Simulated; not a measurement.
# GeHCl (singlet): one geometry, many settings at a displaced geometry (v1)

Aim: run GeHCl (singlet) at one geometry under a spread of methods and options, and see what each costs and gives.

Method: the settings change from run to run; program: unnamed code, Gaussian basis.

15 further runs of the same task are left out: 8 that didn't finish, 7 set aside as unsound or not needed.

## Step 1: What is computed

The geometry is a PBE0/def2-TZVP stationary point (not a proven minimum) with its atoms shifted at random (size 0.040 Å). No spin-orbit coupling is included. The filled d shell of Ge may be among the frozen orbitals whatever the setting's name suggests; the logs give the count.

3 atoms, charge 0, spin multiplicity 1.

Atoms are counted from 1 here; the program's logs count them from 0.

Bond lengths: Ge1–Cl2 2.194 Å, Ge1–H3 1.640 Å. Angles: Cl2–Ge1–H3 92.1°.

## Step 2: MP2 on RHF/cc-pVDZ

in.yaml reads:

```yaml
crystal:
  periodic: [false, false, false]
  atoms:
    - {symbol: Ge, position_ang: [-0.000165, -0.028555, 0.711954]}
    - {symbol: Cl, position_ang: [-0.000998, 0.012778, -1.481585]}
    - {symbol: H, position_ang: [0.046966, 1.608451, 0.803897]}
basis:
  gaussian: {orbitals: cc-pVDZ}
magnetization: {spin_polarized: false}
hamiltonian: {pseudopotentials: {relativity: scalar}}
correlation: {method: mp2, electrons: outside_noble_gas}
```

Command:

```console
$ dft run in.yaml --threads 1 --pin off --events-out ev --progress --plain --max-ram 2393MiB
```

What it wrote:

```text
Functional definition: HF
  name "HF"
  cite "Fock, Z. Phys. 61, 126 (1930) doi:10.1007/BF01340294"
  parent pbe
  exchange = exact_x
  correlation = 0
566 factors; integrals over basis functions are off by at most 1.2e-3 eV
mean field evaluation 1: about -69491.5677 eV, gradient 1.3e1 eV
mean field evaluation 2: about -69491.5696 eV, gradient 1.3e1 eV
mean field evaluation 4: about -69492.2725 eV, gradient 1.1e0 eV
mean field evaluation 8: about -69492.2817 eV, gradient 6.6e-4 eV
mean field -69492.28169455 eV, -2553.7942487142 hartree, gradient 1.6e-6 eV, S^2 0.000000; 0 other end points of the search recorded, 0 dependent functions left out
19 core orbitals not correlated: weight in the atoms' cores, before any rotation towards them, 0.999 or more for the frozen orbitals, at most 0.001 for the correlated occupied ones
reference -69492.28169455 eV, -2553.7942487142 hartree; 6, 6 occupied and 25, 25 virtual orbitals, 566 factors
second order -5.73051239 eV of doubles, -0.00000000 eV of singles
Total energy: -69498.01220693 eV, -2554.0048411602 hartree
Relativity: scalar
```

Run time: 0.6 s. Hardware: 1 thread of Arm Neoverse V2, shared host.

## Step 3: MRCISD+Q(relaxed)(6,4)/STO-3G

in.yaml reads:

```yaml
crystal:
  periodic: [false, false, false]
  atoms:
    - {symbol: Ge, position_ang: [-0.000165, -0.028555, 0.711954]}
    - {symbol: Cl, position_ang: [-0.000998, 0.012778, -1.481585]}
    - {symbol: H, position_ang: [0.046966, 1.608451, 0.803897]}
basis:
  gaussian: {orbitals: STO-3G}
correlation: {method: fic_mrcisd_q_relaxed, electrons: all, active_space: {window: {electrons: 6, orbitals: 4}}}
```

Same command.

What it wrote, shortened:

```text
Functional definition: HF
  name "HF"
  cite "Fock, Z. Phys. 61, 126 (1930) doi:10.1007/BF01340294"
  parent pbe
[...]
283 factors; integrals over basis functions are off by at most 2.0e-5 eV
[...]
mean field -68216.49319295 eV, -2506.9098860412 hartree, gradient 7.3e-6 eV, S^2 0.000000; 0 other end points of the search recorded, 0 dependent functions left out
reference -68216.49319295 eV, -2506.9098860412 hartree; 25, 25 occupied and 3, 3 virtual orbitals, 283 factors
state -68217.04725634 eV, -2506.9302474949 hartree
contracted CI cycle   1: correlation 0.00000000 eV, 0.0000000000 hartree, residual 5.26e0 eV
contracted CI cycle   2: correlation -0.71960581 eV, -0.0264450258 hartree, residual 2.23e0 eV
contracted CI cycle   3: correlation -0.84963884 eV, -0.0312236514 hartree, residual 6.91e-1 eV
contracted CI cycle   4: correlation -0.86440037 eV, -0.0317661276 hartree, residual 3.41e-1 eV
[...]
contracted CI cycle   4: correlation -1.10475134 eV, -0.0405988631 hartree, residual 4.25e-1 eV
contracted CI cycle   5: correlation -1.10960088 eV, -0.0407770801 hartree, residual 2.16e-1 eV
contracted CI cycle   6: correlation -1.11118176 eV, -0.0408351766 hartree, residual 1.23e-1 eV
contracted CI cycle   7: correlation -1.11149582 eV, -0.0408467178 hartree, residual 4.68e-2 eV
contracted CI cycle   8: correlation -1.11154092 eV, -0.0408483756 hartree, residual 1.60e-2 eV
contracted CI cycle   9: correlation -1.11154602 eV, -0.0408485628 hartree, residual 5.91e-3 eV
contracted CI cycle  10: correlation -1.11154677 eV, -0.0408485905 hartree, residual 2.27e-3 eV
state -68216.80257783 eV, -2506.9212557259 hartree; corrected -68217.97060933 eV, -2506.9641800916 hartree
state -68216.80257783 eV, -2506.9212557259 hartree; corrected -68217.97060933 eV, -2506.9641800916 hartree
WARN: the results are in doubt because another end's mean lies 0.245 eV lower, and its corrected mean 0.019 eV higher
Total energy: -68217.97060933 eV, -2506.9641800916 hartree
In doubt: another end's mean lies 0.245 eV lower, and its corrected mean 0.019 eV higher
```

Wall time 1.8 s (1 thread of Arm Neoverse V2, shared host).

From the report: 16 determinants; active occupations 2.00, 2.00, 1.98, 0.02. Mind the lines of doubt at the end of the log.

## Step 4: MP2 on UHF/cc-pVDZ

in.yaml reads:

```yaml
crystal:
  periodic: [false, false, false]
  atoms:
    - {symbol: Ge, position_ang: [-0.000165, -0.028555, 0.711954]}
    - {symbol: Cl, position_ang: [-0.000998, 0.012778, -1.481585]}
    - {symbol: H, position_ang: [0.046966, 1.608451, 0.803897]}
basis:
  gaussian: {orbitals: cc-pVDZ}
magnetization: {spin_polarized: true, initial_magnetization: 0}
correlation: {method: mp2, electrons: outside_noble_gas}
accuracy: high
```

Same command.

What it wrote:

```text
Functional definition: HF
  name "HF"
  cite "Fock, Z. Phys. 61, 126 (1930) doi:10.1007/BF01340294"
  parent pbe
  exchange = exact_x
  correlation = 0
1031 factors; integrals over basis functions are off by at most 4.4e-9 eV
mean field evaluation 1: about -68991.9833 eV, gradient 9.1e0 eV
mean field evaluation 2: about -68991.9903 eV, gradient 9.1e0 eV
mean field evaluation 4: about -68992.6840 eV, gradient 7.5e-1 eV
mean field evaluation 8: about -68992.6939 eV, gradient 8.6e-5 eV
mean field evaluation 16: about -68992.6679 eV, gradient 4.4e-1 eV
mean field -68992.69389234 eV, -2535.4347356160 hartree, gradient 9.4e-9 eV, S^2 0.000000; 2 other end points of the search recorded, 0 dependent functions left out
19 core orbitals not correlated: weight in the atoms' cores, before any rotation towards them, 0.999 or more for the frozen orbitals, at most 0.001 for the correlated occupied ones
reference -68992.69389234 eV, -2535.4347356160 hartree; 6, 6 occupied and 25, 25 virtual orbitals, 1031 factors
second order -5.71902947 eV of doubles, -0.00000000 eV of singles
Total energy: -68998.41292181 eV, -2535.6449060724 hartree
```

Run time: 1.8 s. Hardware: 1 thread of Arm Neoverse V2, shared host.

From the report: ⟨S²⟩ of the determinant 0.000 (pure singlet: 0.00).

## Step 5: BCCD(T) on RHF/6-31G

in.yaml reads:

```yaml
crystal:
  periodic: [false, false, false]
  atoms:
    - {symbol: Ge, position_ang: [-0.000165, -0.028555, 0.711954]}
    - {symbol: Cl, position_ang: [-0.000998, 0.012778, -1.481585]}
    - {symbol: H, position_ang: [0.046966, 1.608451, 0.803897]}
basis:
  gaussian: {orbitals: 6-31G}
magnetization: {spin_polarized: false}
correlation: {method: bccd_t, electrons: all}
```

Same command.

What it wrote, shortened:

```text
Functional definition: HF
  name "HF"
  cite "Fock, Z. Phys. 61, 126 (1930) doi:10.1007/BF01340294"
  parent pbe
[...]
423 factors; integrals over basis functions are off by at most 5.3e-4 eV
[...]
mean field -68983.02056858 eV, -2535.0792475246 hartree, gradient 1.7e-6 eV, S^2 0.000000; 0 other end points of the search recorded, 0 dependent functions left out
reference -68983.02056858 eV, -2535.0792475246 hartree; 25, 25 occupied and 19, 19 virtual orbitals, 423 factors
second order -8.08614521 eV of doubles, -0.00000000 eV of singles
cycle   1  -7.65846483 eV  change    4.3e-1 eV  update   7.9e-2
[...]
cycle   9  -7.99929280 eV  change   -4.3e-5 eV  update   1.8e-5
perturbative correction -0.16850514 eV, -0.0061924498 hartree
Total energy: -68991.18836652 eV, -2535.3794085625 hartree
```

Wall time 1.4 s (1 thread of Arm Neoverse V2, shared host).

From the report: correlation -8.1678 eV; largest double amplitude 0.07.

## Step 6: HF/cc-pVDZ

Edit in.yaml of step 5 so:

```diff
@@ -7,4 +7,5 @@
 basis:
-  gaussian: {orbitals: 6-31G}
-magnetization: {spin_polarized: false}
-correlation: {method: bccd_t, electrons: all}
+  gaussian: {orbitals: cc-pVDZ}
+magnetization: {spin_polarized: true, initial_magnetization: 0}
+hamiltonian: {xc: hf}
+output: {forces: true, orbitals: {seedname: orbitals}}
```

Launched as before.

What it wrote, shortened:

```text
Functional definition: HF
  name "HF"
  cite "Fock, Z. Phys. 61, 126 (1930) doi:10.1007/BF01340294"
  parent pbe
[...]
566 factors; integrals over basis functions are off by at most 1.2e-3 eV
[...]
mean field -68992.69370725 eV, -2535.4347288139 hartree, gradient 8.3e-6 eV, S^2 0.000000; 1 other end points of the search recorded, 0 dependent functions left out
[...]
reference -68992.69370725 eV, -2535.4347288139 hartree; 25, 25 occupied and 25, 25 virtual orbitals, 566 factors
Total energy: -68992.69370725 eV, -2535.4347288139 hartree
Atom 0 at    -0.000165    -0.028555     0.711954 Å, force     0.025999     0.900305     0.135632 eV/Å
Atom 1 at    -0.000998     0.012778    -1.481585 Å, force    -0.003837    -0.124973    -0.266269 eV/Å
Atom 2 at     0.046966     1.608451     0.803897 Å, force    -0.022162    -0.775331     0.130637 eV/Å
Dipole moment:    -0.000030    -0.016700     0.488246 e Å
```

Run time: 1.2 s. Hardware: 1 thread of Arm Neoverse V2, shared host.

From the report: ⟨S²⟩ of the determinant 0.000 (pure singlet: 0.00).

## Step 7: FCI/STO-3G

in.yaml reads:

```yaml
crystal:
  periodic: [false, false, false]
  atoms:
    - {symbol: Ge, position_ang: [-0.000165, -0.028555, 0.711954]}
    - {symbol: Cl, position_ang: [-0.000998, 0.012778, -1.481585]}
    - {symbol: H, position_ang: [0.046966, 1.608451, 0.803897]}
basis:
  gaussian: {orbitals: STO-3G}
correlation: {method: fci, electrons: outside_noble_gas}
accuracy: high
```

The command is unchanged.

What it wrote:

```text
Functional definition: HF
  name "HF"
  cite "Fock, Z. Phys. 61, 126 (1930) doi:10.1007/BF01340294"
  parent pbe
  exchange = exact_x
  correlation = 0
395 factors; integrals over basis functions are off by at most 2.2e-8 eV
mean field evaluation 1: about -68215.6224 eV, gradient 1.1e1 eV
mean field evaluation 2: about -68215.6560 eV, gradient 1.1e1 eV
mean field evaluation 4: about -68216.4911 eV, gradient 5.9e-1 eV
mean field evaluation 8: about -68216.4933 eV, gradient 2.8e-6 eV
mean field -68216.49330437 eV, -2506.9098901358 hartree, gradient 6.4e-8 eV, S^2 0.000000; 0 other end points of the search recorded, 0 dependent functions left out
19 core orbitals not correlated, not the lowest: weight in the atoms' cores, before any rotation towards them, 0.970 or more for the frozen orbitals, at most 0.023 for the correlated occupied ones
reference -68216.49330437 eV, -2506.9098901358 hartree; 6, 6 occupied and 3, 3 virtual orbitals, 395 factors
state -68217.91169290 eV, -2506.9620149526 hartree
Total energy: -68217.91169290 eV, -2506.9620149526 hartree
```

Run time: 0.39 s. Hardware: 1 thread of Arm Neoverse V2, shared host.

From the report: 3,528 determinants, symmetry A'.

## Step 8: NEVPT2(6,5)/cc-pVDZ

Edit in.yaml of step 7 so:

```diff
@@ -7,4 +7,7 @@
 basis:
-  gaussian: {orbitals: STO-3G}
-correlation: {method: fci, electrons: outside_noble_gas}
+  gaussian: {orbitals: cc-pVDZ}
+hamiltonian: {pseudopotentials: {relativity: scalar}}
+correlation: {method: sc_nevpt2, electrons: outside_noble_gas, active_space: {window: {electrons: 6, orbitals: 5}}}
 accuracy: high
+scf: {lower_state_search: off}
+output: {forces: true}
```

Launched as before.

What it wrote, shortened:

```text
Functional definition: HF
  name "HF"
  cite "Fock, Z. Phys. 61, 126 (1930) doi:10.1007/BF01340294"
  parent pbe
[...]
1033 factors; integrals over basis functions are off by at most 4.4e-9 eV
[...]
mean field -69492.28187915 eV, -2553.7942554984 hartree, gradient 2.4e-8 eV, S^2 0.000000; 0 other end points of the search recorded, 0 dependent functions left out
reference -69492.28187915 eV, -2553.7942554984 hartree; 25, 25 occupied and 25, 25 virtual orbitals, 1033 factors
state -69493.09942846 eV, -2553.8242998812 hartree
state -69493.09942846 eV, -2553.8242998812 hartree; corrected -69498.05710052 eV, -2554.0064909689 hartree
[...]
Total energy: -69498.05710052 eV, -2554.0064909689 hartree
Relativity: scalar
Atom 0 at    -0.000165    -0.028555     0.711954 Å, force     0.023098     0.796918     0.212131 eV/Å
Atom 1 at    -0.000998     0.012778    -1.481585 Å, force    -0.002944    -0.092678    -0.304450 eV/Å
Atom 2 at     0.046966     1.608451     0.803897 Å, force    -0.020154    -0.704240     0.092319 eV/Å
Dipole moment:    -0.000856    -0.042563     0.398945 e Å
Checks for a lower state left out: stability, starts, cluster_reference, orbital_swaps, neighbouring_geometries, increment
```

Run time: 4.7 s. Hardware: 1 thread of Arm Neoverse V2, shared host.

From the report: 52 determinants; active occupations 1.99, 1.98, 1.94, 0.06, 0.02.

## Step 9: BCCD(T)/cc-pVDZ

in.yaml reads:

```yaml
crystal:
  periodic: [false, false, false]
  atoms:
    - {symbol: Ge, position_ang: [-0.000165, -0.028555, 0.711954]}
    - {symbol: Cl, position_ang: [-0.000998, 0.012778, -1.481585]}
    - {symbol: H, position_ang: [0.046966, 1.608451, 0.803897]}
basis:
  gaussian: {orbitals: cc-pVDZ, point_charges: [{charge: -0.50, position_ang: [4.337, 0.379, -0.356]}]}
magnetization: {spin_polarized: false}
hamiltonian: {xc: {name: r2SCAN}}
correlation: {method: bccd_t, electrons: outside_noble_gas}
accuracy: high
```

Launched as before.

What it wrote, shortened:

```text
Functional definition: r2SCAN
  name "r2SCAN"
  cite "Furness, Kaplan, Ning, Perdew & Sun, J. Phys. Chem. Lett. 11, 8208 (2020) doi:10.1021/acs.jpclett.0c02405"
  cite "Furness, Kaplan, Ning, Perdew & Sun, J. Phys. Chem. Lett. 11, 9248 (2020) doi:10.1021/acs.jpclett.0c03077"
  parent r2scan
[...]
1031 factors; integrals over basis functions are off by at most 4.4e-9 eV
[...]
mean field -69055.51502682 eV, -2537.7433697263 hartree, gradient 7.5e-8 eV, S^2 0.000000; 0 other end points of the search recorded, 0 dependent functions left out
19 core orbitals not correlated: weight in the atoms' cores, before any rotation towards them, 0.999 or more for the frozen orbitals, at most 0.001 for the correlated occupied ones
reference -68992.22489696 eV, -2535.4175003535 hartree; 6, 6 occupied and 25, 25 virtual orbitals, 1031 factors
second order -5.98056867 eV of doubles, -0.24313286 eV of singles
cycle   1  -6.57823986 eV  change   -3.7e-1 eV  update   7.8e-2
[...]
cycle  22  -6.81790285 eV  change   4.8e-10 eV  update  9.3e-10
perturbative correction -0.16666355 eV, -0.0061247725 hartree
Total energy: -68999.20946336 eV, -2535.6741784344 hartree
```

Wall time 8.5 s (1 thread of Arm Neoverse V2, shared host).

From the report: correlation -6.9846 eV; largest double amplitude 0.07.

## Step 10: All runs side by side

Where basis and cores are those of an earlier RCCSDT(Q)/cc-pVDZ run (-68999.4121 eV), and the state is the same kind, the miss against it is given. † marks a result that the program doubts.

```
                                                      level         correlated  functions  energy (eV)  from RCCSDT(Q) (meV)    time
                        MP2 on RHF/cc-pVDZ (relativity set)  outside noble gas         50  -69498.0122                         0.6 s
                            MRCISD+Q(relaxed)(6,4)/STO-3G †                all         28  -68217.9706                         1.8 s
                                         MP2 on UHF/cc-pVDZ  outside noble gas         50  -68998.4129                 999.2   1.8 s
                                       BCCD(T) on RHF/6-31G                all         44  -68991.1884                         1.4 s
                                                 HF/cc-pVDZ                            50  -68992.6937                6718.4   1.2 s
                                                 FCI/STO-3G  outside noble gas         28  -68217.9117                        0.39 s
                       NEVPT2(6,5)/cc-pVDZ (relativity set)  outside noble gas         50  -69498.0571                         4.7 s
BCCD(T)/cc-pVDZ (beside a point charge, on r2SCAN orbitals)  outside noble gas         50  -68999.2095                         8.5 s
```

## Step 11: What came out

```
quantity                                                               value
    runs                                                                   8
quickest                                                  FCI/STO-3G, 0.39 s
 slowest  BCCD(T)/cc-pVDZ (beside a point charge, on r2SCAN orbitals), 8.5 s
```

What this shows: Total energies in different bases, with other cores or another treatment of relativity can't be set against each other. BCCD(T)/cc-pVDZ (beside a point charge, on r2SCAN orbitals) took 22 times as long as FCI/STO-3G; the jobs differ in more than the method. Hartree-Fock, CASSCF and CASCI lack dynamic correlation by design.
